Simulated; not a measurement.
# TaH (singlet): one geometry, many settings at distance Ta1–H2 = 1.421 Å

What do other methods and options give for TaH (singlet) at this geometry, and how long do they take?

Program: an electronic-structure code, Gaussian basis. Level of theory: the settings change from run to run. These are calculated values, not measurements.

24 further runs of the same task are left out: 2 for a known fault of the program, 18 that didn't finish, 4 set aside as unsound or not needed.

### 1 The geometry

The geometry derives from a PBE0/def2-TZVP stationary point (not a proven minimum). One bond is set to the value named and the two fragments are kept rigid. No spin-orbit coupling is included. Elements past krypton take def2 core potentials.

2 atoms, charge 0, spin multiplicity 1.

Atoms are counted from 1 here; the program's logs count them from 0.

Bond lengths: Ta1–H2 1.421 Å.

Geometry (Å):

```xyz
2
charge 0, multiplicity 1
Ta    0.0000    0.0000    0.0000
H     0.0000    0.0000    1.4210
```

### 2 CASCI(6,4)/def2-mTZVP

Contents of in.yaml:

```yaml
crystal:
  periodic: [false, false, false]
  atoms:
    - {symbol: Ta, position_ang: [0.000000, 0.000000, 0.000000]}
    - {symbol: H, position_ang: [0.000000, 0.000000, 1.421000]}
basis:
  gaussian: {orbitals: def2-mTZVP}
correlation: {active_space: {window: {electrons: 6, orbitals: 4}, fixed_orbitals: true}}
```

On the command line:

```sh
dft run in.yaml --threads 1 --pin off --events-out ev --progress --plain --max-ram 2393MiB
```

The log of the run:

```text
Functional definition: HF
  name "HF"
  cite "Fock, Z. Phys. 61, 126 (1930) doi:10.1007/BF01340294"
  parent pbe
  exchange = exact_x
  correlation = 0
472 factors; integrals over basis functions are off by at most 3.3e-4 eV
mean field evaluation 1: about -1542.2133 eV, gradient 1.3e1 eV
mean field evaluation 2: about -1542.2194 eV, gradient 1.3e1 eV
mean field evaluation 4: about -1543.0571 eV, gradient 1.8e0 eV
mean field evaluation 8: about -1543.1572 eV, gradient 1.7e-1 eV
mean field evaluation 16: about -1539.5642 eV, gradient 2.1e1 eV
mean field evaluation 32: about -1543.2110 eV, gradient 4.1e-1 eV
mean field evaluation 64: about -1539.8590 eV, gradient 5.7e-5 eV
mean field evaluation 96: about -1540.1386 eV, gradient 2.1e0 eV
mean field evaluation 128: about -1543.0495 eV, gradient 2.9e0 eV
mean field evaluation 160: about -1543.1581 eV, gradient 2.6e-4 eV
mean field -1543.21396167 eV, -56.7120670633 hartree, gradient 2.2e-6 eV, S^2 0.000000; 8 other end points of the search recorded, 0 dependent functions left out
reference -1543.21396167 eV, -56.7120670633 hartree; 7, 7 occupied and 32, 32 virtual orbitals, 472 factors
state -1543.33433223 eV, -56.7164906000 hartree
Total energy: -1543.33433223 eV, -56.7164906000 hartree
```

Wall time 0.51 s (1 thread of Arm Neoverse V2, shared host).

From the report: 16 determinants; active occupations 2.00, 2.00, 1.97, 0.03.

### 3 CISD/def2-SVPD

Contents of in.yaml:

```yaml
crystal:
  periodic: [false, false, false]
  atoms:
    - {symbol: Ta, position_ang: [0.000000, 0.000000, 0.000000]}
    - {symbol: H, position_ang: [0.000000, 0.000000, 1.421000]}
basis:
  gaussian: {orbitals: def2-SVPD}
correlation: {active_space: {ras: {orbitals: [3, 0, 36], electrons: 6, max_holes: 2, max_particles: 2}, fixed_orbitals: true}}
```

Launched as before.

The log of the run:

```text
Functional definition: HF
  name "HF"
  cite "Fock, Z. Phys. 61, 126 (1930) doi:10.1007/BF01340294"
  parent pbe
  exchange = exact_x
  correlation = 0
401 factors; integrals over basis functions are off by at most 6.1e-4 eV
mean field evaluation 1: about -1542.2163 eV, gradient 1.7e1 eV
mean field evaluation 2: about -1542.2173 eV, gradient 1.7e1 eV
mean field evaluation 4: about -1543.3401 eV, gradient 2.0e0 eV
mean field evaluation 8: about -1543.4558 eV, gradient 2.1e-1 eV
mean field evaluation 16: about -1541.0249 eV, gradient 9.5e0 eV
mean field evaluation 32: about -1543.4573 eV, gradient 2.6e-4 eV
mean field evaluation 64: about -1543.4583 eV, gradient 1.2e-1 eV
mean field -1543.60778199 eV, -56.7265396933 hartree, gradient 1.3e-6 eV, S^2 0.000000; 5 other end points of the search recorded, 0 dependent functions left out
reference -1543.60778199 eV, -56.7265396933 hartree; 7, 7 occupied and 36, 36 virtual orbitals, 401 factors
state -1546.63791535 eV, -56.8378950403 hartree
Total energy: -1546.63791535 eV, -56.8378950403 hartree
```

It took 0.81 s on 1 thread of Arm Neoverse V2, shared host.

From the report: 4,735 determinants.

### 4 CASSCF(2,4)/def2-SVP

Contents of in.yaml:

```yaml
crystal:
  periodic: [false, false, false]
  atoms:
    - {symbol: Ta, position_ang: [0.000000, 0.000000, 0.000000]}
    - {symbol: H, position_ang: [0.000000, 0.000000, 1.421000]}
basis:
  gaussian: {orbitals: def2-SVP, point_charges: [{charge: 1.00, position_ang: [3.433, 0.131, -0.699]}]}
correlation: {active_space: {window: {electrons: 2, orbitals: 4}}}
output: {forces: true}
```

Launched as before.

The log of the run, cut to the lines that bear on the results:

```text
Functional definition: HF
  name "HF"
  cite "Fock, Z. Phys. 61, 126 (1930) doi:10.1007/BF01340294"
  parent pbe
[...]
370 factors; integrals over basis functions are off by at most 7.8e-4 eV
[...]
mean field -1544.73628662 eV, -56.7680114736 hartree, gradient 3.3e-6 eV, S^2 0.000000; 18 other end points of the search recorded, 0 dependent functions left out
reference -1544.73628662 eV, -56.7680114736 hartree; 7, 7 occupied and 30, 30 virtual orbitals, 370 factors
state -1545.45406980 eV, -56.7943895189 hartree
[...]
Total energy: -1545.45406980 eV, -56.7943895189 hartree
Atom 0 at     0.000000     0.000000     0.000000 Å, force     1.149200     0.043852    -9.485455 eV/Å
Atom 1 at     0.000000     0.000000     1.421000 Å, force     0.104193     0.003976     9.187121 eV/Å
Dipole moment:    -1.400017    -0.053423     0.006660 e Å
```

It took 1.5 s on 1 thread of Arm Neoverse V2, shared host.

From the report: 16 determinants; active occupations 1.97, 0.02, 0.00, 0.00.

### 5 The runs in one table

```
                                       level         correlated  functions  energy (eV)    time
                       CASCI(6,4)/def2-mTZVP                            39   -1543.3343  0.51 s
                              CISD/def2-SVPD  outside noble gas         43   -1546.6379  0.81 s
CASSCF(2,4)/def2-SVP (beside a point charge)                            37   -1545.4541   1.5 s
```

### 6 Summary of results

```
quantity                                                value
    runs                                                    3
quickest                        CASCI(6,4)/def2-mTZVP, 0.51 s
 slowest  CASSCF(2,4)/def2-SVP (beside a point charge), 1.5 s
```

**Reading.** Total energies in different bases, with other cores or another treatment of relativity can't be set against each other. CASSCF(2,4)/def2-SVP (beside a point charge) took 3 times as long as CASCI(6,4)/def2-mTZVP; the jobs differ in more than the method.
